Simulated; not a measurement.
# CH₄ClGeN: a spread of methods and bases, part 2 of 2

Gaussian basis; the settings change from run to run. The steps go on from the part before.

## 6. rPW86-PBE/def2-mTZVPP

Set apart from the defaults: rVV10 dispersion.

Input file in.yaml:

```yaml
crystal:
  periodic: [false, false, false]
  atoms:
    - {symbol: N, position_ang: [1.745091, 0.562221, -0.601114]}
    - {symbol: C, position_ang: [0.933508, 0.097741, 0.228920]}
    - {symbol: Cl, position_ang: [1.541647, -0.346220, 1.815154]}
    - {symbol: Ge, position_ang: [-1.004947, -0.232252, 0.038325]}
    - {symbol: H, position_ang: [1.283328, 0.783499, -1.482633]}
    - {symbol: H, position_ang: [-1.750571, 0.602145, 1.084289]}
    - {symbol: H, position_ang: [-1.383823, 0.201733, -1.386833]}
    - {symbol: H, position_ang: [-1.272032, -1.725867, 0.248094]}
basis:
  gaussian: {orbitals: def2-mTZVPP}
hamiltonian: {xc: {name: rPW86-PBE}, dispersion: rvv10}
output: {forces: true}
```

Command:

```sh
> dft run in.yaml --threads 4 --pin off --events-out ev --progress --plain --max-ram 10444MiB
```

Standard output:

```text
Functional definition: rPW86-PBE+rVV10
  name "rPW86-PBE+rVV10"
  cite "Murray, Lee & Langreth, J. Chem. Theory Comput. 5, 2754 (2009) doi:10.1021/ct900365q"
  cite "Perdew, Burke & Ernzerhof, Phys. Rev. Lett. 77, 3865 (1996) doi:10.1103/PhysRevLett.77.3865"
  cite "Vydrov & Van Voorhis, J. Chem. Phys. 133, 244103 (2010) doi:10.1063/1.3521275"
  cite "Sabatini, Gorni & de Gironcoli, Phys. Rev. B 87, 041108(R) (2013) doi:10.1103/PhysRevB.87.041108"
  parent "pbe"
  exchange = rpw86_x
  correlation = pbe_c + rvv10(6.3, 0.0093)
1175 factors; their error is unknown
mean field evaluation 1: about -71653.6049 eV, gradient 7.6e1 eV
mean field evaluation 2: about -71560.7212 eV, gradient 1.7e2 eV
mean field evaluation 4: about -71662.3586 eV, gradient 3.4e1 eV
mean field evaluation 8: about -71664.6089 eV, gradient 1.9e-1 eV
mean field evaluation 16: about -71664.5861 eV, gradient 1.2e-3 eV
mean field -71664.58613592 eV, -2633.6249644937 hartree, gradient 4.9e-5 eV, S^2 0.000000; 0 other end points of the search recorded, 0 dependent functions left out
the calculation of the forces begins
reference -71664.58623033 eV, -2633.6249679633 hartree; 33, 33 occupied and 93, 93 virtual orbitals, 1175 factors
Total energy: -71664.58623033 eV, -2633.6249679633 hartree
Atom 0 at     1.745091     0.562221    -0.601114 Å, force     0.672196     0.276090    -0.384733 eV/Å
Atom 1 at     0.933508     0.097741     0.228920 Å, force    -0.447466    -0.069301    -0.063089 eV/Å
Atom 2 at     1.541647    -0.346220     1.815154 Å, force     0.302337    -0.227310     0.806874 eV/Å
Atom 3 at    -1.004947    -0.232252     0.038325 Å, force    -0.246637    -0.039304    -0.031661 eV/Å
Atom 4 at     1.283328     0.783499    -1.482633 Å, force    -0.090722     0.094216    -0.314537 eV/Å
Atom 5 at    -1.750571     0.602145     1.084289 Å, force    -0.094097     0.079977     0.106333 eV/Å
Atom 6 at    -1.383823     0.201733    -1.386833 Å, force    -0.049820     0.040470    -0.141242 eV/Å
Atom 7 at    -1.272032    -1.725867     0.248094 Å, force    -0.045791    -0.154837     0.022055 eV/Å
Dipole moment:    -0.505803    -0.016862    -0.242788 e Å
```

Run time: 2.4 s. Hardware: 4 threads of Intel Xeon Platinum 8488C, shared host.

Largest force 0.891 eV/Å, dipole 2.70 D.

## 7. revPBE/pcseg-2

Options: atoms shaken by 0.03 Å, D4 dispersion, the search for lower states set to full.

Input file in.yaml:

```yaml
crystal:
  periodic: [false, false, false]
  atoms:
    - {symbol: N, position_ang: [1.703491, 0.583913, -0.566824]}
    - {symbol: C, position_ang: [0.893413, 0.140720, 0.219858]}
    - {symbol: Cl, position_ang: [1.537300, -0.352236, 1.799114]}
    - {symbol: Ge, position_ang: [-0.964171, -0.222623, 0.021932]}
    - {symbol: H, position_ang: [1.252846, 0.763172, -1.502197]}
    - {symbol: H, position_ang: [-1.824255, 0.626469, 1.098602]}
    - {symbol: H, position_ang: [-1.398766, 0.229176, -1.366695]}
    - {symbol: H, position_ang: [-1.266021, -1.689566, 0.228953]}
basis:
  gaussian: {orbitals: pcseg-2}
hamiltonian: {xc: {name: revPBE}, dispersion: d4}
scf: {lower_state_search: full}
output: {forces: true}
```

Launched as before.

Standard output:

```text
Functional definition: revPBE
  name "revPBE"
  cite "Zhang & Yang, Phys. Rev. Lett. 80, 890 (1998) doi:10.1103/PhysRevLett.80.890"
  cite "Perdew, Burke & Ernzerhof, Phys. Rev. Lett. 77, 3865 (1996) doi:10.1103/PhysRevLett.77.3865"
  parameter kappa = 1.245
  parameter beta = 0.06672455060314922
  exchange = pbe_x(kappa = kappa, mu = beta*pi^2/3)
  correlation = pbe_c(beta = beta)
1162 factors; their error is unknown
mean field evaluation 1: about -71616.1537 eV, gradient 7.4e1 eV
mean field evaluation 2: about -71516.7294 eV, gradient 1.7e2 eV
mean field evaluation 4: about -71625.9996 eV, gradient 2.8e1 eV
mean field evaluation 8: about -71627.6350 eV, gradient 2.0e-1 eV
mean field evaluation 16: about -71627.5816 eV, gradient 5.4e-3 eV
mean field -71627.58159376 eV, -2632.2650726522 hartree, gradient 6.7e-5 eV, S^2 0.000000; 0 other end points of the search recorded, 0 dependent functions left out
the calculation of the forces begins
reference -71627.58165611 eV, -2632.2650749434 hartree; 33, 33 occupied and 160, 160 virtual orbitals, 1162 factors
Total energy: -71628.11773223 eV, -2632.2847753773 hartree
Atom 0 at     1.703491     0.583913    -0.566824 Å, force     2.067600     1.606689    -3.827570 eV/Å
Atom 1 at     0.893413     0.140720     0.219858 Å, force    -1.052732    -1.307254     2.491384 eV/Å
Atom 2 at     1.537300    -0.352236     1.799114 Å, force     0.006311    -0.113912     0.685385 eV/Å
Atom 3 at    -0.964171    -0.222623     0.021932 Å, force    -2.080344     0.659745     0.872185 eV/Å
Atom 4 at     1.252846     0.763172    -1.502197 Å, force     0.490643     0.082777     0.757613 eV/Å
Atom 5 at    -1.824255     0.626469     1.098602 Å, force     0.606073    -0.510720    -0.615376 eV/Å
Atom 6 at    -1.398766     0.229176    -1.366695 Å, force    -0.015539     0.103569    -0.428351 eV/Å
Atom 7 at    -1.266021    -1.689566     0.228953 Å, force    -0.022010    -0.520895     0.064730 eV/Å
Dipole moment:    -0.421602    -0.024691    -0.318151 e Å
```

It took 1.4 s on 4 threads of Intel Xeon Platinum 8488C, shared host; peak memory 0.25 GiB.

Largest force 4.638 eV/Å, dipole 2.54 D.

## 8. CCSD/aug-cc-pVDZ

This run has finite nuclei, correlated electrons set to all, high accuracy.

Input file in.yaml:

```yaml
crystal:
  periodic: [false, false, false]
  atoms:
    - {symbol: N, position_ang: [1.745091, 0.562221, -0.601114]}
    - {symbol: C, position_ang: [0.933508, 0.097741, 0.228920]}
    - {symbol: Cl, position_ang: [1.541647, -0.346220, 1.815154]}
    - {symbol: Ge, position_ang: [-1.004947, -0.232252, 0.038325]}
    - {symbol: H, position_ang: [1.283328, 0.783499, -1.482633]}
    - {symbol: H, position_ang: [-1.750571, 0.602145, 1.084289]}
    - {symbol: H, position_ang: [-1.383823, 0.201733, -1.386833]}
    - {symbol: H, position_ang: [-1.272032, -1.725867, 0.248094]}
basis:
  gaussian: {orbitals: aug-cc-pVDZ, nuclear_model: gaussian}
hamiltonian: {xc: {name: HF}}
correlation: {method: ccsd, electrons: all}
accuracy: high
```

The command is unchanged.

Standard output:

```text
Functional definition: HF
  name "HF"
  cite "Fock, Z. Phys. 61, 126 (1930) doi:10.1007/BF01340294"
  parent pbe
  exchange = exact_x
  correlation = 0
2943 factors; integrals over basis functions are off by at most 4.4e-9 eV
mean field evaluation 1: about -71548.0104 eV, gradient 3.4e1 eV
mean field evaluation 2: about -71548.0587 eV, gradient 3.4e1 eV
mean field evaluation 4: about -71551.1137 eV, gradient 3.6e0 eV
mean field evaluation 8: about -71551.1971 eV, gradient 2.3e-1 eV
mean field evaluation 16: about -71548.0098 eV, gradient 3.4e1 eV
mean field -71551.19753158 eV, -2629.4580101421 hartree, gradient 1.4e-8 eV, S^2 0.000000; 0 other end points of the search recorded, 0 dependent functions left out
reference -71551.19753158 eV, -2629.4580101421 hartree; 33, 33 occupied and 112, 112 virtual orbitals, 2943 factors
second order -16.72183735 eV of doubles, -0.00000000 eV of singles
cycle   1  -17.15529264 eV  change   -4.3e-1 eV  update   1.1e-1
cycle   2  -17.68714168 eV  change   -5.3e-1 eV  update   3.2e-2
cycle   3  -17.79774011 eV  change   -1.1e-1 eV  update   1.6e-2
cycle   4  -17.79091097 eV  change    6.8e-3 eV  update   4.1e-3
cycle   5  -17.79178461 eV  change   -8.7e-4 eV  update   1.8e-3
cycle   6  -17.79194409 eV  change   -1.6e-4 eV  update   4.8e-4
cycle   7  -17.79175096 eV  change    1.9e-4 eV  update   2.1e-4
cycle   8  -17.79173266 eV  change    1.8e-5 eV  update   8.1e-5
cycle   9  -17.79174304 eV  change   -1.0e-5 eV  update   3.3e-5
cycle  10  -17.79172989 eV  change    1.3e-5 eV  update   1.3e-5
cycle  11  -17.79172700 eV  change    2.9e-6 eV  update   4.5e-6
cycle  12  -17.79172948 eV  change   -2.5e-6 eV  update   1.7e-6
cycle  13  -17.79172996 eV  change   -4.8e-7 eV  update   6.9e-7
cycle  14  -17.79173088 eV  change   -9.2e-7 eV  update   2.6e-7
cycle  15  -17.79173102 eV  change   -1.4e-7 eV  update   1.0e-7
cycle  16  -17.79173105 eV  change   -3.0e-8 eV  update   5.6e-8
cycle  17  -17.79173105 eV  change    6.2e-9 eV  update   3.5e-8
cycle  18  -17.79173129 eV  change   -2.4e-7 eV  update   1.3e-7
cycle  19  -17.79173136 eV  change   -7.6e-8 eV  update   3.1e-8
cycle  20  -17.79173138 eV  change   -2.0e-8 eV  update   1.0e-8
cycle  21  -17.79173139 eV  change   -2.7e-9 eV  update   3.9e-9
Total energy: -71568.98926297 eV, -2630.1118442109 hartree
```

It took 56 s on 4 threads of Intel Xeon Platinum 8488C, shared host; peak memory 3.3 GiB.

T1 0.008.

## 9. BHLYP/def2-mTZVP

This run has charge -1, multiplicity 2, coordinates scaled by 1.05, D3(BJ) dispersion.

Input file in.yaml:

```yaml
crystal:
  periodic: [false, false, false]
  atoms:
    - {symbol: N, position_ang: [1.832345, 0.590332, -0.631170]}
    - {symbol: C, position_ang: [0.980184, 0.102628, 0.240366]}
    - {symbol: Cl, position_ang: [1.618730, -0.363531, 1.905912]}
    - {symbol: Ge, position_ang: [-1.055195, -0.243865, 0.040241]}
    - {symbol: H, position_ang: [1.347494, 0.822674, -1.556765]}
    - {symbol: H, position_ang: [-1.838099, 0.632252, 1.138504]}
    - {symbol: H, position_ang: [-1.453015, 0.211819, -1.456175]}
    - {symbol: H, position_ang: [-1.335634, -1.812160, 0.260499]}
basis:
  gaussian: {orbitals: def2-mTZVP}
total_charge: -1
magnetization: {spin_polarized: true, initial_magnetization: 1}
hamiltonian: {xc: {name: BHLYP}, dispersion: d3bj}
```

Same command.

Standard output:

```text
Functional definition: BHLYP
  name "BHLYP"
  cite "Becke, J. Chem. Phys. 98, 1372 (1993) doi:10.1063/1.464304"
  cite "Becke, Phys. Rev. A 38, 3098 (1988) doi:10.1103/PhysRevA.38.3098"
  cite "Lee, Yang & Parr, Phys. Rev. B 37, 785 (1988) doi:10.1103/PhysRevB.37.785"
  parameter a = 0.5
  exchange = (1 - a)*b88_x + a*exact_x
  correlation = lyp_c
999 factors; integrals over basis functions are off by at most 9.8e-4 eV
mean field evaluation 1: about -71626.6125 eV, gradient 2.7e1 eV
mean field evaluation 2: about -71623.6263 eV, gradient 3.8e1 eV
mean field evaluation 4: about -71629.6210 eV, gradient 1.6e0 eV
mean field evaluation 8: about -71629.6391 eV, gradient 3.2e-1 eV
mean field evaluation 16: about -71629.6417 eV, gradient 7.7e-4 eV
mean field -71629.64173754 eV, -2632.3407815398 hartree, gradient 4.7e-5 eV, S^2 0.757711; 2 other end points of the search recorded, 0 dependent functions left out
reference -71629.64191389 eV, -2632.3407880203 hartree; 34, 33 occupied and 74, 75 virtual orbitals, 999 factors
Total energy: -71629.91036318 eV, -2632.3506533496 hartree
```

Run time: 2 s. Hardware: 4 threads of Intel Xeon Platinum 8488C, shared host; peak memory 0.35 GiB.

⟨S²⟩ 0.758.

## 10. The runs in one table

```
                level  charge  multiplicity  geometry  functions  energy (eV)   time
     HSE06/def2-TZVPD       0             1    shaken        210   -71618.673  2.1 s
      wB97X-V/cc-pVTZ       0             3   relaxed        193   -71622.512   19 s
      wB97X-V/cc-pVTZ       0             1   relaxed        193   -71626.914    5 s
    BHLYP/aug-cc-pVDZ       0             1   relaxed        145   -71629.700  2.5 s
rPW86-PBE/def2-mTZVPP       0             1   relaxed        126   -71664.586  2.4 s
       revPBE/pcseg-2       0             1    shaken        193   -71628.118  1.4 s
     CCSD/aug-cc-pVDZ       0             1   relaxed        145   -71568.989   56 s
     BHLYP/def2-mTZVP      -1             2    scaled        108   -71629.910    2 s
```

## 11. Results

The summary covers parts 1 to 2.

| quantity | value |
| --- | --- |
| runs | 8 |
| quickest | revPBE/pcseg-2, 1.4 s |
| slowest | CCSD/aug-cc-pVDZ, 56 s |
| spread of total energies, same state and geometry | 95.6 eV |
| dipole, same state and geometry | 2.70 to 3.01 D |

In words: Run time spans a factor of 40, from revPBE/pcseg-2 to CCSD/aug-cc-pVDZ. The jobs differ in tasks and options as well as level. The totals spread over 96 eV; they can't be compared across methods or bases. At the PBE0-D4/def2-TZVP geometry and in the same state, the sound runs without point charges leave forces up to 0.89 eV/Å (rPW86-PBE/def2-mTZVPP), against 4.6 eV/Å where the atoms were moved. At that geometry and state the dipole changes by 12 % between the lowest and highest value.
